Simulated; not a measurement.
**Sr2Mg and its elements: formation energy from the elements**

Is Sr2Mg stable against its elements? Aim: a formation energy from the elements, for Sr2Mg and its elements, run from a script.

Computed with an electronic-structure code through its Python package. Level of theory: DFT LDA, plane waves, PAW.

**What was measured.**

Magnesium, hexagonal close-packed (P6₃/mmc)

Q: What is the spacing of the hexagonal planes?
A: STEM fringes in the Mg layers of a Mg/Co multilayer give c/2 = 0.26 ± 0.01 nm, matching bulk Mg [3]. This agrees with the hexagonal close-packed structure but is too coarse to test a computed c.

Q: How stiff is it?
A: Nanoindentation of a diamond-polished polycrystal gives a Young modulus of 38 ± 2 GPa [2], below the usual 45 GPa or so.

Q: How well does it conduct?
A: At room temperature, a film on glass has a resistivity of 5.69 ± 0.06 μΩ cm, above the usual 4.4 μΩ cm or so, probably because of surface oxide or impurities [1]. Phonons and defects supply all of this, so a static, perfect crystal would show none.

Q: What do core-level spectra show?
A: XPS of an argon-sputtered film puts Mg 2p at 48.7 eV [6], a doubtful value about 1 eV below the usual one. In ball-milled Mg(B₃H₈)₂–MgH₂, a small, broad X-ray absorption peak near 1300 eV is assigned to metallic Mg at the surface [5].

Q: How does its deposition compare with sodium's?
A: In tetrahydrofuran, cyclic voltammetry places Mg deposition 0.57 V above that of Na [4], which is not a difference of standard potentials.

Sources

[1] "The highly tunable Mg-Ni-H switchable mirror system" (2005, arXiv:cond-mat/0503147)
[2] "Enhancing Magnesium Bioactivity for Biomedical Applications: Effects of Laser Texturing and Sandblasting on Surface Properties" (2024, doi:10.3390/ma17204978)
[3] "Investigation of the thermal stability of Mg/Co periodic multilayers for EUV applications" (2011, arXiv:1112.1292)
[4] "Magnesium-Sodium Hybrid Battery With High Voltage, Capacity and Cyclability" (2018, doi:10.3389/fchem.2018.00611)
[5] "Thermal Conversion of Unsolvated Mg(B3H8)2 to BH4– in the Presence of MgH2" (2021, doi:10.1021/acsaem.1c00159)
[6] "Destabilized Passivation Layer on Magnesium-Based Intermetallics as Potential Anode Active Materials for Magnesium Ion Batteries" (2019, doi:10.3389/fchem.2019.00007)

Compared below:

“Thermoelastic equation of state and melting of Mg metal at high pressure and high temperature”, 2019, arxiv:1909.00645 quotes, for a powder of Mg at 300 K: lattice constant a 3.209 ± 0.002 Å; lattice constant c 5.211 ± 0.003 Å.

The runs below are set against these values where they give the same quantity.

## (1) The system

Sr2Mg P6_3/mmc: Symmetry: P6_3/mmc, No. 194, hexagonal system. Conventional cell: a = 4.255 Å, b = 4.255 Å, c = 17.392 Å, α = 90.00°, β = 90.00°, γ = 120.00°. Around Sr (site symmetry 3m) lie 3 Mg at 3.58 Å. Mg (site symmetry -6m2) has 6 Sr at 3.58 Å as nearest neighbours.

Sr Fm-3m: Symmetry: Fm-3m, No. 225, cubic system. The conventional cell has a = 6.085 Å, b = 6.085 Å, c = 6.085 Å, α = 90.00°, β = 90.00°, γ = 90.00°. Sr (site symmetry m-3m) is surrounded by 12 Sr at 4.30 Å.

Mg P6_3/mmc: Symmetry: P6_3/mmc, No. 194, hexagonal system. Conventional cell: a = 3.209 Å, b = 3.209 Å, c = 5.210 Å, α = 90.00°, β = 90.00°, γ = 120.00°. Mg (site symmetry -6m2) is surrounded by 12 Mg at 3.20 to 3.21 Å.

No structure file is read: the coordinates are typed or built in the script.

## (2) Script

The input, formation.py:

```python
'''Heat of formation of Sr2Mg at zero temperature, after relaxing cells and atoms.'''

from collections import Counter

import dft as az
import numpy as np

FUNCTIONAL = 'lda'
SCF_TOL = 1e-08
CUTOFF_EV = 520
K_SPACING = 0.3
SMEARING = 'fermi_dirac'
WIDTH_EV = 0.05

PHASES = {
    'Sr2Mg': (
        [(4.25506, 0.0, 0.0), (-2.12753, 3.68499, 0.0), (0.0, 0.0, 17.392267)],
        [
            ('Sr', (2 / 3, 1 / 3, 0.400039)),
            ('Sr', (2 / 3, 1 / 3, 0.099961)),
            ('Sr', (1 / 3, 2 / 3, 0.900039)),
            ('Sr', (1 / 3, 2 / 3, 0.599961)),
            ('Mg', (1 / 3, 2 / 3, 0.25)),
            ('Mg', (2 / 3, 1 / 3, 0.75)),
        ],
    ),
    'Sr': (
        [(0.0, 3.04235, 3.04235), (3.04235, 0.0, 3.04235), (3.04235, 3.04235, 0.0)],
        [
            ('Sr', (0.0, 0.0, 0.0)),
        ],
    ),
    'Mg': (
        [(3.2093, 0.0, 0.0), (-1.60465, 2.779335, 0.0), (0.0, 0.0, 5.2103)],
        [
            ('Mg', (1 / 3, 2 / 3, 0.25)),
            ('Mg', (2 / 3, 1 / 3, 0.75)),
        ],
    ),
}


def build(vectors, sites):
    crystal = az.Crystal(lattice=az.Lattice.of(vectors))
    for symbol, position in sites:
        crystal = crystal.atom(symbol, position)
    return crystal


def compute(name, crystal):
    calc = crystal.calculation()
    calc = calc.functional(FUNCTIONAL).scf(tolerance=SCF_TOL)
    calc = calc.basis(CUTOFF_EV)
    calc = calc.kpoints(spacing=K_SPACING).occupations(SMEARING, width=WIDTH_EV)
    calc = calc.stress()
    calc = calc.relax(force_tolerance=0.03, cell=True)
    return calc.run(threads=1, pin='off')


def counts(outcome):
    return Counter(site.symbol for site in outcome.lattice.sites)

def formation_energy(outcome, mu):
    n = counts(outcome)
    return (outcome.report['energy_sigma0_ev'] - sum(k * mu[element] for element, k in n.items())) / sum(n.values())


def volume_per_atom(outcome):
    return abs(np.linalg.det(outcome.lattice.cell_ang)) / len(outcome.lattice.sites)

phases = {name: build(*cell) for name, cell in PHASES.items()}

done = {}
for name, crystal in phases.items():
    done[name] = compute(name, crystal)
    print(f'{name}: {done[name].report["energy_sigma0_ev"]:.4f} eV, {len(done[name].lattice.sites)} atoms')

# chemical potentials of the elements at zero temperature
references = {'Sr': 'Sr', 'Mg': 'Mg'}
mu = {element: done[name].report['energy_sigma0_ev'] / len(done[name].lattice.sites) for element, name in references.items()}

target = done['Sr2Mg']
heat = formation_energy(target, mu)
rows = [(name, len(o.lattice.sites), volume_per_atom(o), formation_energy(o, mu)) for name, o in done.items()]
print('     phase       atoms  V (A^3/atom)  E_form (eV/atom)')
for row in rows:
    print(f'{str(row[0]):>10}  {row[1]:10d}  {row[2]:12.3f}  {row[3]:16.4f}')
```

## (3) Launch

Command:

```
$ python formation.py
```

Output (excerpt; [...] marks lines left out):

```text
[...]
Sr2Mg: -17580.0603 eV, 6 atoms
[...]
Sr: -3444.2900 eV, 1 atoms
[...]
Mg: -3803.2334 eV, 2 atoms
     phase       atoms  V (A^3/atom)  E_form (eV/atom)
     Sr2Mg           6        40.722            0.0555
        Sr           1        49.174            0.0000
        Mg           2        21.640            0.0000
```

(Warnings from the package without file and line, shortened.)

It took 47 s on 1 thread of Arm Neoverse V2, shared host; peak memory 0.6 GiB.

Lines on the test bed's own set-up are left out of the output.

## (4) Run by run

One row for each of the 3 runs:

```
run           system  space group at the end  energy (eV/atom)  from the elements (meV/atom)  final volume (Å³/atom)  pressure (GPa)  SCF cycles in all  CPU time (s)
  1  Sr2Mg (6 atoms)                P6_3/mmc        -2930.0101                          55.5                   40.72           -0.01                 34            40
  2      Sr (1 atom)                   Fm-3m        -3444.2900                           0.0                   49.17           -0.04                 23           2.6
  3     Mg (2 atoms)                P6_3/mmc        -1901.6167                           0.0                   21.64            0.00                 20           3.8
```

Energies are extrapolated to zero smearing width, as in the script. Totals carry meaning only in balanced differences at one level of theory.

## (5) The relaxation of run 1, step by step

The steps of the relaxation:

| step | energy from step 1 (eV/cell) | largest force component (eV/Å) | pressure (GPa) | volume (Å³) |
| --- | --- | --- | --- | --- |
| 1 | 0.0000 | 0.0446 | -1.41 | 272.71 |
| 2 | -0.1061 | 0.0140 | -0.88 | 260.36 |
| 3 | -0.1633 | 0.0080 | 0.25 | 239.98 |
| 4 | -0.1662 | 0.0218 | -0.01 | 244.33 |
| 5 | -0.1662 | 0.0219 | -0.01 | 244.33 |

Step 1 is the start. Step 5 repeats the geometry before it on a plane-wave basis chosen anew for that cell, so its energy need not be comparable with the rows above.

|  | before | after | change |
| --- | --- | --- | --- |
| a (Å) | 4.255 | 4.028 | -5.3 % |
| b (Å) | 4.255 | 4.028 | -5.3 % |
| c (Å) | 17.392 | 17.393 | 0.0 % |
| volume (Å³/atom) | 45.45 | 40.72 | -10.4 % |
| shortest distance (Å) | 3.584 | 3.505 | -2.2 % |
| space group (0.01 Å) | P6_3/mmc | P6_3/mmc | same |

The run keeps the 24 symmetry operations of the start, so it could not have lowered the symmetry.

## (6) The relaxation of run 3, step by step

Step by step:

| step | energy from step 1 (eV/cell) | largest force component (eV/Å) | pressure (GPa) | volume (Å³) |
| --- | --- | --- | --- | --- |
| 1 | 0.0000 | 0.0000 | -2.46 | 46.47 |
| 2 | -0.0250 | 0.0000 | -0.58 | 43.93 |
| 3 | -0.0261 | 0.0000 | 0.07 | 43.20 |
| 4 | -0.0262 | 0.0000 | 0.00 | 43.28 |
| 5 | -0.0261 | 0.0000 | 0.00 | 43.28 |

Step 1 is the start. Step 5 repeats the geometry before it on a plane-wave basis chosen anew for that cell, so its energy need not be comparable with the rows above.

|  | before | after | change |
| --- | --- | --- | --- |
| a (Å) | 3.209 | 3.130 | -2.5 % |
| b (Å) | 3.209 | 3.130 | -2.5 % |
| c (Å) | 5.210 | 5.100 | -2.1 % |
| volume (Å³/atom) | 23.24 | 21.64 | -6.9 % |
| shortest distance (Å) | 3.197 | 3.126 | -2.2 % |
| space group (0.01 Å) | P6_3/mmc | P6_3/mmc | same |

Forces and stress were held to the start's 24 operations: a distortion of lower symmetry was not tested.

## (7) Outcome

| quantity | value |
| --- | --- |
| runs compared | 3 |
| energy of Sr2Mg (run 1) from the elements | 56 meV/atom |

No cell tried lies below the elements: the best, Sr2Mg, is 56 meV/atom above them. Temperature and entropy of mixing are left out. In run 1, the volume shrank by 10.4 % over 3 moves, and the space group stayed P6_3/mmc. A measured lattice constant a of Mg is 3.209 Å (300 K; powder; quoted in “Thermoelastic equation of state and melting of Mg metal at high pressure and high temperature”, 2019, arxiv:1909.00645); the calculated 3.130 Å misses it by -2.5 %. A measured lattice constant c of Mg is 5.211 Å (300 K; powder; quoted in “Thermoelastic equation of state and melting of Mg metal at high pressure and high temperature”, 2019, arxiv:1909.00645); the calculated 5.100 Å misses it by -2.1 %. 2 values of this kind are on record (5.211 to 5.213 Å); this one was drawn at random, those with a stated uncertainty first. That is the cell relaxed with LDA, without thermal expansion or zero-point motion. In run 3, over 3 moves the cell shrank by 6.9 % in volume, and the space group stayed P6_3/mmc. For the metals among these cells the mesh is coarse, so their volumes and pressures are rough. The compound is the structure given, not necessarily its lowest; energies are at zero temperature, with no correction for gases. A semilocal functional's error on such energies is often 0.05 to 0.1 eV an atom, and 0.1 to 0.3 eV against gases such as O2 or F2.
